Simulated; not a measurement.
# Cl₂H₃InSi: single points with varied inputs

How do the results and run time of Cl₂H₃InSi respond when the settings are drawn wide?

Method: the settings change from run to run; program: unnamed code, Gaussian basis.

### 1 The molecule

The geometry comes from an earlier relaxation with PBE0-D4 in a triple-zeta def2 set; it is a stationary point, not always the lowest conformer. In takes a core potential in def2 sets; no spin-orbit term is included.

7 atoms, charge 0, spin multiplicity 1.

Atoms are counted from 1 here; the program's logs count them from 0.

Bond lengths: Si1–In2 2.553 Å, Si1–H5 1.484 Å, Si1–H6 1.483 Å, Si1–H7 1.483 Å, In2–Cl3 2.327 Å, In2–Cl4 2.326 Å. Angles: In2–Si1–H5 107.9°, In2–Si1–H6 109.3°, In2–Si1–H7 108.4°, H5–Si1–H6 110.4°, H5–Si1–H7 110.1°, H6–Si1–H7 110.6°, Si1–In2–Cl3 124.3°, Si1–In2–Cl4 125.3°, Cl3–In2–Cl4 110.4°.

### 2 wB97X-V/ANO-RCC-VTZP

This run has charge +1, multiplicity 2, restricted open-shell orbitals.

The input, in.yaml:

```yaml
crystal:
  periodic: [false, false, false]
  atoms:
    - {symbol: Si, position_ang: [-0.326787, 1.200721, -0.259206]}
    - {symbol: In, position_ang: [0.322902, -1.215964, 0.246944]}
    - {symbol: Cl, position_ang: [2.204121, -1.838376, 1.467513]}
    - {symbol: Cl, position_ang: [-0.870290, -3.097400, -0.422862]}
    - {symbol: H, position_ang: [-0.779595, 1.826857, 1.008207]}
    - {symbol: H, position_ang: [-1.418845, 1.214977, -1.261750]}
    - {symbol: H, position_ang: [0.868504, 1.909194, -0.778857]}
basis:
  gaussian: {orbitals: ANO-RCC-VTZP}
total_charge: 1
magnetization: {spin_polarized: false, initial_magnetization: 1}
hamiltonian: {xc: {name: wB97X-V}}
```

Command:

```sh
> dft run in.yaml --threads 4 --pin off --events-out ev --progress --plain --max-ram 10444MiB
```

The program printed:

```text
Functional definition: wB97X-V
  name "wB97X-V"
  cite "Mardirossian & Head-Gordon, Phys. Chem. Chem. Phys. 16, 9904 (2014) doi:10.1039/C3CP54374A"
  cite "Becke, J. Chem. Phys. 107, 8554 (1997) doi:10.1063/1.475007"
  cite "Vydrov & Van Voorhis, J. Chem. Phys. 133, 244103 (2010) doi:10.1063/1.3521275"
  parameter omega = 0.3/bohr
  parameter cx = 0.167
  parameter cx1 = 0.603
  parameter cx2 = 1.194
  parameter css0 = 0.556
  parameter css1 = -0.257
  parameter cos0 = 1.219
  parameter cos1 = -1.850
  parameter b = 6.0
  parameter c = 0.01
  exchange = spin_sum(e_x_unif_sr(omega)*poly(b97_u_x, 1 - cx, cx1, cx2)) + cx*exact_x_sr(omega) + exact_x_lr(omega)
  correlation = spin_sum(e_c_pw_same_spin*poly(b97_u_same, css0, css1))
      + integral(e_c_pw_opposite_spin*poly(b97_u_opposite, cos0, cos1)) + vv10(b, c)
1896 factors; their error is unknown
366 factors; integrals over basis functions are off by at most 8.2e-6 eV
mean field evaluation 1: about -193071.5005 eV, gradient 3.4e1 eV
mean field evaluation 2: about -193069.0890 eV, gradient 4.7e1 eV
mean field evaluation 4: about -193075.2145 eV, gradient 2.6e0 eV
mean field evaluation 8: about -193075.2481 eV, gradient 2.3e-1 eV
mean field evaluation 16: about -193075.4288 eV, gradient 7.3e-3 eV
mean field evaluation 32: about -192960.5856 eV, gradient 2.3e2 eV
mean field -193075.42881300 eV, -7095.3911376518 hartree, gradient 1.4e-5 eV, S^2 0.750000; 6 other end points of the search recorded, 0 dependent functions left out
reference -193075.42880990 eV, -7095.3911375378 hartree; 50, 49 occupied and 162, 163 virtual orbitals, 1896 factors
Total energy: -193075.42880990 eV, -7095.3911375378 hartree
Relativity: scalar
```

Run time: 45 s. Hardware: 4 threads of Intel Xeon at 2.60GHz, shared host; peak memory 2.1 GiB.

### 3 PBEsol/def2-mTZVP

in.yaml, as its differences from that of step 2:

```diff
@@ -11,5 +11,4 @@
 basis:
-  gaussian: {orbitals: ANO-RCC-VTZP}
-total_charge: 1
-magnetization: {spin_polarized: false, initial_magnetization: 1}
-hamiltonian: {xc: {name: wB97X-V}}
+  gaussian: {orbitals: def2-mTZVP}
+hamiltonian: {xc: {name: PBEsol}}
+output: {forces: true}
```

Same command.

The program printed, shortened:

```text
Functional definition: PBEsol
  name "PBEsol"
  cite "Perdew et al., Phys. Rev. Lett. 100, 136406 (2008) doi:10.1103/PhysRevLett.100.136406"
  cite "Perdew, Burke & Ernzerhof, Phys. Rev. Lett. 77, 3865 (1996) doi:10.1103/PhysRevLett.77.3865"
  parent pbesol
[...]
1168 factors; their error is unknown
[...]
mean field -38076.54595370 eV, -1399.2872545887 hartree, gradient 3.3e-5 eV, S^2 0.000000; 0 other end points of the search recorded, 0 dependent functions left out
[...]
reference -38076.54600981 eV, -1399.2872566506 hartree; 36, 36 occupied and 75, 75 virtual orbitals, 1168 factors
Total energy: -38076.54600981 eV, -1399.2872566506 hartree
Atom 0 at    -0.326787     1.200721    -0.259206 Å, force     0.064868    -0.249747     0.050587 eV/Å
Atom 1 at     0.322902    -1.215964     0.246944 Å, force    -0.083426     0.306825    -0.065173 eV/Å
Atom 2 at     2.204121    -1.838376     1.467513 Å, force     0.207846    -0.062284     0.134183 eV/Å
Atom 3 at    -0.870290    -3.097400    -0.422862 Å, force    -0.135625    -0.203403    -0.077000 eV/Å
Atom 4 at    -0.779595     1.826857     1.008207 Å, force    -0.072172     0.097927     0.208802 eV/Å
Atom 5 at    -1.418845     1.214977    -1.261750 Å, force    -0.183500    -0.003490    -0.167142 eV/Å
Atom 6 at     0.868504     1.909194    -0.778857 Å, force     0.202009     0.114171    -0.084257 eV/Å
Dipole moment:    -0.211798     0.767919    -0.169250 e Å
```

Wall time 0.9 s (4 threads of Intel Xeon at 2.60GHz, shared host).

Largest force 0.325 eV/Å, dipole 3.91 D.

### 4 CAM-B3LYP/x2c-TZVPPall

This run has relativity set to none, the search for lower states set to full.

in.yaml, as its differences from that of step 3:

```diff
@@ -11,4 +11,5 @@
 basis:
-  gaussian: {orbitals: def2-mTZVP}
-hamiltonian: {xc: {name: PBEsol}}
+  gaussian: {orbitals: x2c-TZVPPall}
+hamiltonian: {xc: {name: CAM-B3LYP}, pseudopotentials: {relativity: none}}
+scf: {lower_state_search: full}
 output: {forces: true}
```

Launched as before.

The program printed, shortened:

```text
Functional definition: CAM-B3LYP
  name "CAM-B3LYP"
  cite "Yanai, Tew & Handy, Chem. Phys. Lett. 393, 51 (2004) doi:10.1016/j.cplett.2004.06.011"
  cite "Iikura, Tsuneda, Yanai & Hirao, J. Chem. Phys. 115, 3540 (2001) doi:10.1063/1.1383587"
  cite "Becke, Phys. Rev. A 38, 3098 (1988) doi:10.1103/PhysRevA.38.3098"
  cite "Lee, Yang & Parr, Phys. Rev. B 37, 785 (1988) doi:10.1103/PhysRevB.37.785"
  cite "Vosko, Wilk & Nusair, Can. J. Phys. 58, 1200 (1980) doi:10.1139/p80-159"
[...]
  # Exact exchange under (alpha + beta erf(omega r))/r, Becke's under what is left of 1/r.
[...]
1728 factors; their error is unknown
312 factors; integrals over basis functions are off by at most 1.3e-5 eV
[...]
mean field -186355.74318886 eV, -6848.4472457311 hartree, gradient 1.9e-5 eV, S^2 0.000000; 0 other end points of the search recorded, 0 dependent functions left out
[...]
reference -186355.74333564 eV, -6848.4472511250 hartree; 50, 50 occupied and 178, 178 virtual orbitals, 1728 factors
WARN: the results are in doubt because the basis set is contracted for relativity, which is off
Total energy: -186355.74333564 eV, -6848.4472511250 hartree
Atom 0 at    -0.326787     1.200721    -0.259206 Å, force     0.901871    -3.569200     0.535975 eV/Å
Atom 1 at     0.322902    -1.215964     0.246944 Å, force     0.726873    -2.466511     0.638235 eV/Å
Atom 2 at     2.204121    -1.838376     1.467513 Å, force    -3.998875     1.655160    -2.605735 eV/Å
Atom 3 at    -0.870290    -3.097400    -0.422862 Å, force     2.353817     4.280064     1.302378 eV/Å
Atom 4 at    -0.779595     1.826857     1.008207 Å, force     0.049657    -0.028879    -0.148502 eV/Å
Atom 5 at    -1.418845     1.214977    -1.261750 Å, force     0.145527     0.105917     0.185062 eV/Å
Atom 6 at     0.868504     1.909194    -0.778857 Å, force    -0.178870     0.023448     0.092587 eV/Å
Dipole moment:    -0.182080     0.653800    -0.147651 e Å
In doubt: the basis set is contracted for relativity, which is off
```

Run time: 4.8 s. Hardware: 4 threads of Intel Xeon at 2.60GHz, shared host; peak memory 1 GiB.

Largest force 5.055 eV/Å, dipole 3.34 D. The log holds a warning on this run.

### 5 PBE/STO-3G

Options: unrestricted orbitals, a grid of angular degree 11, finite nuclei, D3(BJ) with three-body dispersion.

in.yaml, as its differences from that of step 4:

```diff
@@ -11,5 +11,4 @@
 basis:
-  gaussian: {orbitals: x2c-TZVPPall}
-hamiltonian: {xc: {name: CAM-B3LYP}, pseudopotentials: {relativity: none}}
-scf: {lower_state_search: full}
-output: {forces: true}
+  gaussian: {orbitals: STO-3G, final_grid: {core_spheres: 5, valence_spheres: 4, degree: 11}, nuclear_model: gaussian}
+magnetization: {spin_polarized: true, initial_magnetization: 0}
+hamiltonian: {xc: {name: PBE}, dispersion: d3bjatm}
```

Same command.

The program printed:

```text
Functional definition: PBE
  name "PBE"
  cite "Perdew, Burke & Ernzerhof, Phys. Rev. Lett. 77, 3865 (1996) doi:10.1103/PhysRevLett.77.3865"
  parent pbe
  parameter kappa = 0.804
  parameter beta = 0.06672455060314922
  exchange = pbe_x(kappa = kappa, mu = beta*pi^2/3)
  correlation = pbe_c(beta = beta)
695 factors; integrals over basis functions are off by at most 6.7e-5 eV
mean field evaluation 1: about -187267.0555 eV, gradient 2.3e1 eV
mean field evaluation 2: about -187259.0390 eV, gradient 3.7e1 eV
mean field evaluation 4: about -187272.1738 eV, gradient 8.4e-1 eV
mean field evaluation 8: about -187272.1871 eV, gradient 1.6e-2 eV
mean field -187272.18710188 eV, -6882.1259383466 hartree, gradient 1.1e-5 eV, S^2 0.000000; 0 other end points of the search recorded, 0 dependent functions left out
reference -187272.18715794 eV, -6882.1259404067 hartree; 50, 50 occupied and 7, 7 virtual orbitals, 695 factors
Total energy: -187272.36146209 eV, -6882.1323459661 hartree
```

Wall time 0.4 s (4 threads of Intel Xeon at 2.60GHz, shared host).

⟨S²⟩ 0.000.

### 6 PBE/x2c-TZVPPall

This run has atoms shaken by 0.03 Å, D3(BJ) dispersion.

The input, in.yaml:

```yaml
crystal:
  periodic: [false, false, false]
  atoms:
    - {symbol: Si, position_ang: [-0.350033, 1.218060, -0.244804]}
    - {symbol: In, position_ang: [0.343949, -1.179974, 0.234689]}
    - {symbol: Cl, position_ang: [2.187364, -1.863004, 1.502844]}
    - {symbol: Cl, position_ang: [-0.832733, -3.075581, -0.445874]}
    - {symbol: H, position_ang: [-0.773200, 1.902710, 1.038321]}
    - {symbol: H, position_ang: [-1.464196, 1.221493, -1.251246]}
    - {symbol: H, position_ang: [0.874203, 1.864385, -0.820170]}
basis:
  gaussian: {orbitals: x2c-TZVPPall}
hamiltonian: {xc: {name: PBE}, dispersion: d3bj}
output: {forces: true}
```

Same command.

The program printed, shortened:

```text
Functional definition: PBE
  name "PBE"
  cite "Perdew, Burke & Ernzerhof, Phys. Rev. Lett. 77, 3865 (1996) doi:10.1103/PhysRevLett.77.3865"
  parent pbe
[...]
1626 factors; their error is unknown
[...]
mean field -193075.80449198 eV, -7095.4049435996 hartree, gradient 2.7e-5 eV, S^2 0.000000; 0 other end points of the search recorded, 0 dependent functions left out
[...]
reference -193075.80453863 eV, -7095.4049453140 hartree; 50, 50 occupied and 178, 178 virtual orbitals, 1626 factors
Total energy: -193075.97897755 eV, -7095.4113558261 hartree
Relativity: scalar
Atom 0 at    -0.350033     1.218060    -0.244804 Å, force    -0.081072     0.316433     0.024170 eV/Å
Atom 1 at     0.343949    -1.179974     0.234689 Å, force    -0.033085    -0.009263     0.131745 eV/Å
Atom 2 at     2.187364    -1.863004     1.502844 Å, force     0.148437    -0.001029     0.072132 eV/Å
Atom 3 at    -0.832733    -3.075581    -0.445874 Å, force    -0.138959    -0.204999    -0.111812 eV/Å
Atom 4 at    -0.773200     1.902710     1.038321 Å, force     0.117430    -0.173782    -0.318407 eV/Å
Atom 5 at    -1.464196     1.221493    -1.251246 Å, force     0.122207     0.017172     0.142768 eV/Å
Atom 6 at     0.874203     1.864385    -0.820170 Å, force    -0.134958     0.055468     0.059405 eV/Å
Dipole moment:    -0.197361     0.744711    -0.167400 e Å
```

Wall time 2.2 s (4 threads of Intel Xeon at 2.60GHz, shared host); peak memory 0.39 GiB.

Largest force 0.381 eV/Å, dipole 3.79 D.

### 7 CAM-B3LYP/ANO-RCC-VTZP

Options: atoms shaken by 0.03 Å, a point charge of 0.50 e beside it.

The input, in.yaml:

```yaml
crystal:
  periodic: [false, false, false]
  atoms:
    - {symbol: Si, position_ang: [-0.319535, 1.173709, -0.287597]}
    - {symbol: In, position_ang: [0.350940, -1.235423, 0.233823]}
    - {symbol: Cl, position_ang: [2.230534, -1.825250, 1.466128]}
    - {symbol: Cl, position_ang: [-0.853483, -3.098750, -0.412504]}
    - {symbol: H, position_ang: [-0.755930, 1.844295, 1.026517]}
    - {symbol: H, position_ang: [-1.376036, 1.197606, -1.325644]}
    - {symbol: H, position_ang: [0.827681, 1.925865, -0.777462]}
basis:
  gaussian: {orbitals: ANO-RCC-VTZP, point_charges: [{charge: 0.50, position_ang: [6.060, 0.096, 0.988]}]}
hamiltonian: {xc: {name: CAM-B3LYP}}
```

Same command.

The program printed, shortened:

```text
Functional definition: CAM-B3LYP
  name "CAM-B3LYP"
  cite "Yanai, Tew & Handy, Chem. Phys. Lett. 393, 51 (2004) doi:10.1016/j.cplett.2004.06.011"
  cite "Iikura, Tsuneda, Yanai & Hirao, J. Chem. Phys. 115, 3540 (2001) doi:10.1063/1.1383587"
  cite "Becke, Phys. Rev. A 38, 3098 (1988) doi:10.1103/PhysRevA.38.3098"
  cite "Lee, Yang & Parr, Phys. Rev. B 37, 785 (1988) doi:10.1103/PhysRevB.37.785"
  cite "Vosko, Wilk & Nusair, Can. J. Phys. 58, 1200 (1980) doi:10.1139/p80-159"
[...]
  # Exact exchange under (alpha + beta erf(omega r))/r, Becke's under what is left of 1/r.
[...]
1944 factors; their error is unknown
390 factors; integrals over basis functions are off by at most 1.6e-5 eV
[...]
mean field -193108.07302889 eV, -7096.5907904584 hartree, gradient 8.3e-5 eV, S^2 0.000000; 0 other end points of the search recorded, 0 dependent functions left out
reference -193108.07318694 eV, -7096.5907962669 hartree; 50, 50 occupied and 162, 162 virtual orbitals, 1944 factors
Total energy: -193108.07318694 eV, -7096.5907962669 hartree
Relativity: scalar
```

Wall time 7.5 s (4 threads of Intel Xeon at 2.60GHz, shared host); peak memory 1 GiB.

### 8 All runs side by side

```csv
level,charge,multiplicity,geometry,functions,energy (eV),time
wB97X-V/ANO-RCC-VTZP,1,2,relaxed,212,-193075.429,45 s
PBEsol/def2-mTZVP,0,1,relaxed,111,-38076.546,0.9 s
CAM-B3LYP/x2c-TZVPPall,0,1,relaxed,228,-186355.743,4.8 s
PBE/STO-3G,0,1,relaxed,57,-187272.361,0.4 s
PBE/x2c-TZVPPall,0,1,shaken,228,-193075.979,2.2 s
CAM-B3LYP/ANO-RCC-VTZP,0,1,"shaken, point charge",212,-193108.073,7.5 s
```

### 9 Results

```
                                         quantity                       value
                                             runs                           6
                                         quickest           PBE/STO-3G, 0.4 s
                                          slowest  wB97X-V/ANO-RCC-VTZP, 45 s
spread of total energies, same state and geometry                 149195.8 eV
```

In words: Run time spans a factor of 111, from PBE/STO-3G to wB97X-V/ANO-RCC-VTZP. The jobs differ in tasks and options as well as level. Total energies at one charge and spin differ by 149196 eV between levels, so only differences within one level mean anything. Some of these runs are scalar-relativistic and others not, which shifts the totals of all-electron atoms past neon by several eV an atom and more; core potentials, where a basis has them, take the core out of the total altogether. At the PBE0-D4/def2-TZVP geometry and in the same state, the sound runs without point charges leave forces up to 0.32 eV/Å (PBEsol/def2-mTZVP), against 0.4 eV/Å where the atoms were moved.
